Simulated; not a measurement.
# Si: a listed cell, distorted in several ways, part 2 of 2

How do energy, forces, pressure and gap of Si change under random distortions, further strains and shifts, swapped elements? Each case is one self-consistent run.

DFT PBE, scalar-relativistic, plane waves, PAW.

### 8 One element swapped, cell strained: Si → Ge, first probe

The change: Ge takes all sites of Si, and lengths are scaled by 1.049 as a first guess of the size; strain xx, yy, zz, yz, xz, xy = -2.3, -2.3, -2.3, +0.0, +0.0, +0.0 %.

File input.yaml:

```yaml
crystal:
  lattice:
    - [0.0, 2.7823360268, 2.7823360268]
    - [2.7823360268, 0.0, 2.7823360268]
    - [2.7823360268, 2.7823360268, 0.0]
  atoms:
    - { symbol: Ge, position: [0.5, 0.5, 0.5] }
    - { symbol: Ge, position: [0.75, 0.75, 0.75] }
basis:
  ecutwfc: 420
kpoints:
  mp_grid: { grid: [6, 6, 6] }
hamiltonian:
  xc: pbe
scf:
  occupations: { method: gaussian, width: 0.1 }
output:
  forces: true
  stress: true
  eigenvalues: true
```

Launch:

```
> dft run input.yaml --threads 1 --pin off --max-ram 1331MiB --backend cpu --events-out ev --progress --plain --runs-dir out
```

What it wrote, cut to the lines that bear on the results:

```text
Warning: RAYON_NUM_THREADS=1 ignored (pool sized by the plan → 1); use --threads N
[...]
Pseudopotentials: kind: paw
Pseudopotential: Ge, paw, valence charge 14, recommended cutoff 420 eV (normal), Ge.paw
Functional definition: PBE
[...]
Crystal: 2 atoms, lattice volume = 43.078 Å³
Basis set: ecut = 420 eV, 869 PW (Γ), exchange–correlation on 54×54×54 points (8 copies of the dense FFT grid, shifted against one another)
Bands: 18, of which v1, the nominal top of the filled ones, is band 14 counted from 1 (13 counted from 0)
Symmetry: 48 space group operations
Space group: Fd-3m (ITA 227), of the structure as read, at distance tolerance 3.5e-5 Å
k-points: 16 of 216
[...]
SCF iter   1: F=—  HF=-8589.820276 eV  |F-HF|=—  |Δ(HF+E_count)|=         —  Δρ=8.78e-4  dr2=1.79e-4  ethr=1.77e-3  ⟨swp⟩=5.6  Hψ=1332  notcnv=0
[...]
SCF iter   8: F=-8589.819659 eV  HF=-8589.819659 eV  |F-HF|=4.86e-9  |Δ(HF+E_count)|=   7.07e-8  Δρ=3.27e-6  dr2=2.06e-9  ethr=2.46e-10  ⟨swp⟩=4.0  Hψ=876  notcnv=0
[...]
SCF converged after 8 iterations
Free energy (F): -8589.819659 eV
[...]
E sigma→0 (E₀):  -8589.819605 eV
Entropy (-TS):   -0.000108 eV (-0.054 meV/atom)
Fermi energy:    9.429118 eV
[...]
--- Forces (eV/Å), atoms counted from 1 ---
  atom   1  Ge    -0.00000000    -0.00000000     0.00000000
  atom   2  Ge    -0.00000000    -0.00000000     0.00000000
[...]
--- Stress (GPa, compression-positive) ---
        7.773827      -0.000000      -0.000000
       -0.000000       7.773827      -0.000000
       -0.000000      -0.000000       7.773827
  P = ⅓ Tr σ = 7.7738 GPa (77.738 kbar)
--- Band table (eV; the first three rows and the last of 16) ---
  k-point 0: bands = ["-15.6158", "-15.6158", "-15.6158", "-15.5764", "-15.5764", "-15.3361", "-15.3361", "-15.3361", "-15.3181", "-15.3181", "-3.9013", "9.2650", "9.2650", "9.2650", "9.7577", "11.8281", "11.8281", "11.8281"]
[...]
```

It took 3.5 s on 1 thread of an x86-64 CPU, shared host; peak memory 0.3 GiB.

### 9 One element swapped, cell strained: Si → Ge

input.yaml, as its differences from that of step 8:

```diff
@@ -11,3 +11,3 @@
 kpoints:
-  mp_grid: { grid: [6, 6, 6] }
+  mp_grid: { grid: [12, 12, 12] }
 hamiltonian:
@@ -15,3 +15,3 @@
 scf:
-  occupations: { method: gaussian, width: 0.1 }
+  occupations: { method: gaussian, width: 0.02 }
 output:
```

Launch:

```
> dft run input.yaml --threads 1 --pin off --max-ram 1331MiB --backend cpu --events-out ev --progress --plain --runs-dir out
```

What it wrote, cut to the lines that bear on the results:

```text
Warning: RAYON_NUM_THREADS=1 ignored (pool sized by the plan → 1); use --threads N
[...]
[... 3 set-up lines as earlier in the session ...]
[...]
Crystal: 2 atoms, lattice volume = 43.078 Å³
Basis set: ecut = 420 eV, 869 PW (Γ), exchange–correlation on 54×54×54 points (8 copies of the dense FFT grid, shifted against one another)
Bands: 18, of which v1, the nominal top of the filled ones, is band 14 counted from 1 (13 counted from 0)
[... 2 set-up lines as earlier in the session ...]
k-points: 72 of 1728
[...]
SCF iter   1: F=—  HF=-8589.862499 eV  |F-HF|=—  |Δ(HF+E_count)|=         —  Δρ=1.13e-3  dr2=4.27e-4  ethr=1.77e-3  ⟨swp⟩=6.0  Hψ=6055  notcnv=0
[...]
SCF iter   6: F=-8589.862161 eV  HF=-8589.862161 eV  |F-HF|=5.85e-9  |Δ(HF+E_count)|=   7.47e-8  Δρ=4.56e-6  dr2=4.03e-9  ethr=3.38e-10  ⟨swp⟩=4.8  Hψ=5344  notcnv=0
[...]
SCF converged after 6 iterations
Free energy (F): -8589.862161 eV
[...]
E sigma→0 (E₀):  -8589.862161 eV
Fermi energy:    9.424136 eV
[...]
--- Forces (eV/Å), atoms counted from 1 ---
  atom   1  Ge     0.00000000    -0.00000000     0.00000000
  atom   2  Ge     0.00000000    -0.00000000     0.00000000
[...]
--- Stress (GPa, compression-positive) ---
        7.880435       0.000000      -0.000000
       -0.000000       7.880435       0.000000
        0.000000      -0.000000       7.880435
  P = ⅓ Tr σ = 7.8804 GPa (78.804 kbar)
--- Band table (eV; the first three rows and the last of 72) ---
  k-point 0: bands = ["-15.6262", "-15.6262", "-15.6262", "-15.5865", "-15.5865", "-15.3463", "-15.3463", "-15.3463", "-15.3283", "-15.3283", "-3.9094", "9.2560", "9.2560", "9.2560", "9.7479", "11.8230", "11.8230", "11.8230"]
[...]
```

Run time: 7 s. Hardware: 1 thread of an x86-64 CPU, shared host; peak memory 0.35 GiB.

### 10 Random moves and strain, cell strained

What differs from the listed cell: strain xx, yy, zz, yz, xz, xy = -1.9, -2.4, -2.1, -0.5, -0.5, -0.2 %; atoms moved by 0.15 Å root mean square, at most 0.15 Å.

File input.yaml:

```yaml
crystal:
  lattice:
    - [-0.0189268259, 2.6379433315, 2.6461712056]
    - [2.6511405157, -0.0200130139, 2.6472573936]
    - [2.6571960138, 2.6450850176, -0.026068512]
  atoms:
    - { symbol: Si, position: [0.4678103606, 0.5429686205, 0.5020475277] }
    - { symbol: Si, position: [0.7821896394, 0.7070313795, 0.7479524723] }
basis:
  ecutwfc: 420
kpoints:
  mp_grid: { grid: [10, 10, 10] }
hamiltonian:
  xc: pbe
scf:
  occupations: { method: gaussian, width: 0.02 }
output:
  forces: true
  stress: true
  eigenvalues: true
```

Launch:

```
> dft run input.yaml --threads 1 --pin off --max-ram 1331MiB --backend cpu --events-out ev --progress --plain --runs-dir out
```

What it wrote, cut to the lines that bear on the results:

```text
Warning: RAYON_NUM_THREADS=1 ignored (pool sized by the plan → 1); use --threads N
[...]
[... 3 set-up lines as earlier in the session ...]
[...]
Crystal: 2 atoms, lattice volume = 37.568 Å³
Basis set: ecut = 420 eV, 725 PW (Γ), exchange–correlation on 50×54×54 points (8 copies of the dense FFT grid, shifted against one another)
Bands: 8, of which v1, the nominal top of the filled ones, is band 4 counted from 1 (3 counted from 0)
[... 2 set-up lines as earlier in the session ...]
k-points: 504 of 1000
[...]
SCF iter   1: F=—  HF=-1270.964326 eV  |F-HF|=—  |Δ(HF+E_count)|=         —  Δρ=1.56e-3  dr2=9.12e-4  ethr=1.77e-3  ⟨swp⟩=6.3  Hψ=37748  notcnv=0
[...]
SCF iter   6: F=-1270.964719 eV  HF=-1270.964719 eV  |F-HF|=1.58e-9  |Δ(HF+E_count)|=   1.47e-9  Δρ=3.58e-6  dr2=4.24e-9  ethr=2.96e-10  ⟨swp⟩=2.1  Hψ=14190  notcnv=0
[...]
SCF converged after 6 iterations
Free energy (F): -1270.964719 eV
[...]
E sigma→0 (E₀):  -1270.964676 eV
Entropy (-TS):   -0.000087 eV (-0.044 meV/atom)
Fermi energy:    7.331314 eV
[...]
--- Forces (eV/Å), atoms counted from 1 ---
  atom   1  Si    -3.21248458     1.67564651     0.65897725
  atom   2  Si     3.21248458    -1.67564651    -0.65897725
[...]
--- Stress (GPa, compression-positive) ---
        9.361337      -0.020046      -7.088276
       -0.020046      12.597233      14.402309
       -7.088276      14.402309      14.649594
  P = ⅓ Tr σ = 12.2027 GPa (122.027 kbar)
--- Band table (eV; the first three rows and the last of 504) ---
  k-point 0: bands = ["-5.5864", "5.6989", "6.7743", "8.4959", "8.6047", "9.3275", "10.1660", "10.9035"]
[...]
```

Wall time 20 s (1 thread of an x86-64 CPU, shared host); peak memory 0.45 GiB.

### 11 Changing settings: mixing.algorithm msr1, mixing.beta 0.2, mixing.ndim 2, chi_scale 0.0

input.yaml, as its differences from that of step 10:

```diff
@@ -16,5 +16,7 @@
   occupations: { method: gaussian, width: 0.02 }
+  mixing: { algorithm: msr1, beta: 0.2, ndim: 2 }
+  initial_density: { chi_scale: 0.0 }
 output:
   forces: true
+  eigenvalues: true
   stress: true
-  eigenvalues: true
```

Launch:

```
> dft run input.yaml --threads 1 --pin off --max-ram 1331MiB --backend cpu --events-out ev --progress --plain --runs-dir out
```

What it wrote, cut to the lines that bear on the results:

```text
Warning: RAYON_NUM_THREADS=1 ignored (pool sized by the plan → 1); use --threads N
[...]
[... 3 set-up lines as earlier in the session ...]
[...]
Crystal: 2 atoms, lattice volume = 37.568 Å³
Basis set: ecut = 420 eV, 725 PW (Γ), exchange–correlation on 50×54×54 points (8 copies of the dense FFT grid, shifted against one another)
Bands: 8, of which v1, the nominal top of the filled ones, is band 4 counted from 1 (3 counted from 0)
[... 2 set-up lines as earlier in the session ...]
k-points: 504 of 1000
[...]
SCF iter   1: F=—  HF=-1271.189458 eV  |F-HF|=—  |Δ(HF+E_count)|=         —  Δρ=5.04e-2  dr2=8.53e-1  ethr=3.10e-3  ⟨swp⟩=6.3  Hψ=37298  notcnv=0
[...]
SCF iter   7: F=-1270.964719 eV  HF=-1270.964719 eV  |F-HF|=5.70e-9  |Δ(HF+E_count)|=   1.05e-6  Δρ=2.70e-6  dr2=1.92e-9  ethr=1.25e-9  ⟨swp⟩=6.9  Hψ=23957  notcnv=0
[...]
SCF converged after 7 iterations
Free energy (F): -1270.964719 eV
[...]
E sigma→0 (E₀):  -1270.964676 eV
Entropy (-TS):   -0.000087 eV (-0.044 meV/atom)
Fermi energy:    7.331307 eV
[...]
--- Forces (eV/Å), atoms counted from 1 ---
  atom   1  Si    -3.21250792     1.67566364     0.65899378
  atom   2  Si     3.21250792    -1.67566364    -0.65899378
[...]
--- Stress (GPa, compression-positive) ---
        9.361486      -0.020171      -7.088481
       -0.020171      12.597412      14.402590
       -7.088482      14.402590      14.649859
  P = ⅓ Tr σ = 12.2029 GPa (122.029 kbar)
--- Band table (eV; the first three rows and the last of 504) ---
  k-point 0: bands = ["-5.5864", "5.6989", "6.7743", "8.4958", "8.6047", "9.3275", "10.1660", "10.9035"]
[...]
```

It took 22 s on 1 thread of an x86-64 CPU, shared host; peak memory 0.44 GiB.

```
    run     ending  energy change  pressure (GPa)  gap (eV)  force (eV/Å)  cycles  time
step 10  converged              0            12.2      0.00          3.68       6  20 s
variant  converged   0.0 meV/atom            12.2      0.00          3.68       7  22 s
```

Same state: the changed mixing and start leaves the energy within 0.5 meV/atom. Cost: 7 SCF cycles against 6.

### 12 Summary of results

This closing draws on all 2 parts.

| step | case | energy (meV/atom) | pressure (GPa) | largest force (eV/Å) | gap on the mesh (eV) |
| --- | --- | --- | --- | --- | --- |
| 2 | a change within a subgroup | +0.0 | 5.5 | 1.07 | 0.25 |
| 3 | a change within a subgroup | -24.7 | 2.7 | 0.00 | 0.24 |
| 6 | a random distortion, cell strained | +42.6 | 12.0 | 1.09 | 0.10 |
| 9 | one element swapped, cell strained: Si → Ge | n/a | 7.9 | 0.00 | 0.34 |
| 10 | random moves and strain, cell strained | +282.8 | 12.2 | 3.68 | 0.00 |

Energies are counted from step 2, with the smearing taken to zero. Other atoms or functionals have another zero of energy (n/a). A gap of 0.00 means none on the mesh at this level.

Among the distorted cells of the listed formula and level the largest force, 3.68 eV/Å, comes in step 10, shared by 2 atoms. Among the distorted cells of the listed formula and level the gap runs from none (metal) to 0.25 eV.

These are semilocal Kohn-Sham gaps, which aren't the measured quantity. Such gaps usually fall short of the measured ones.
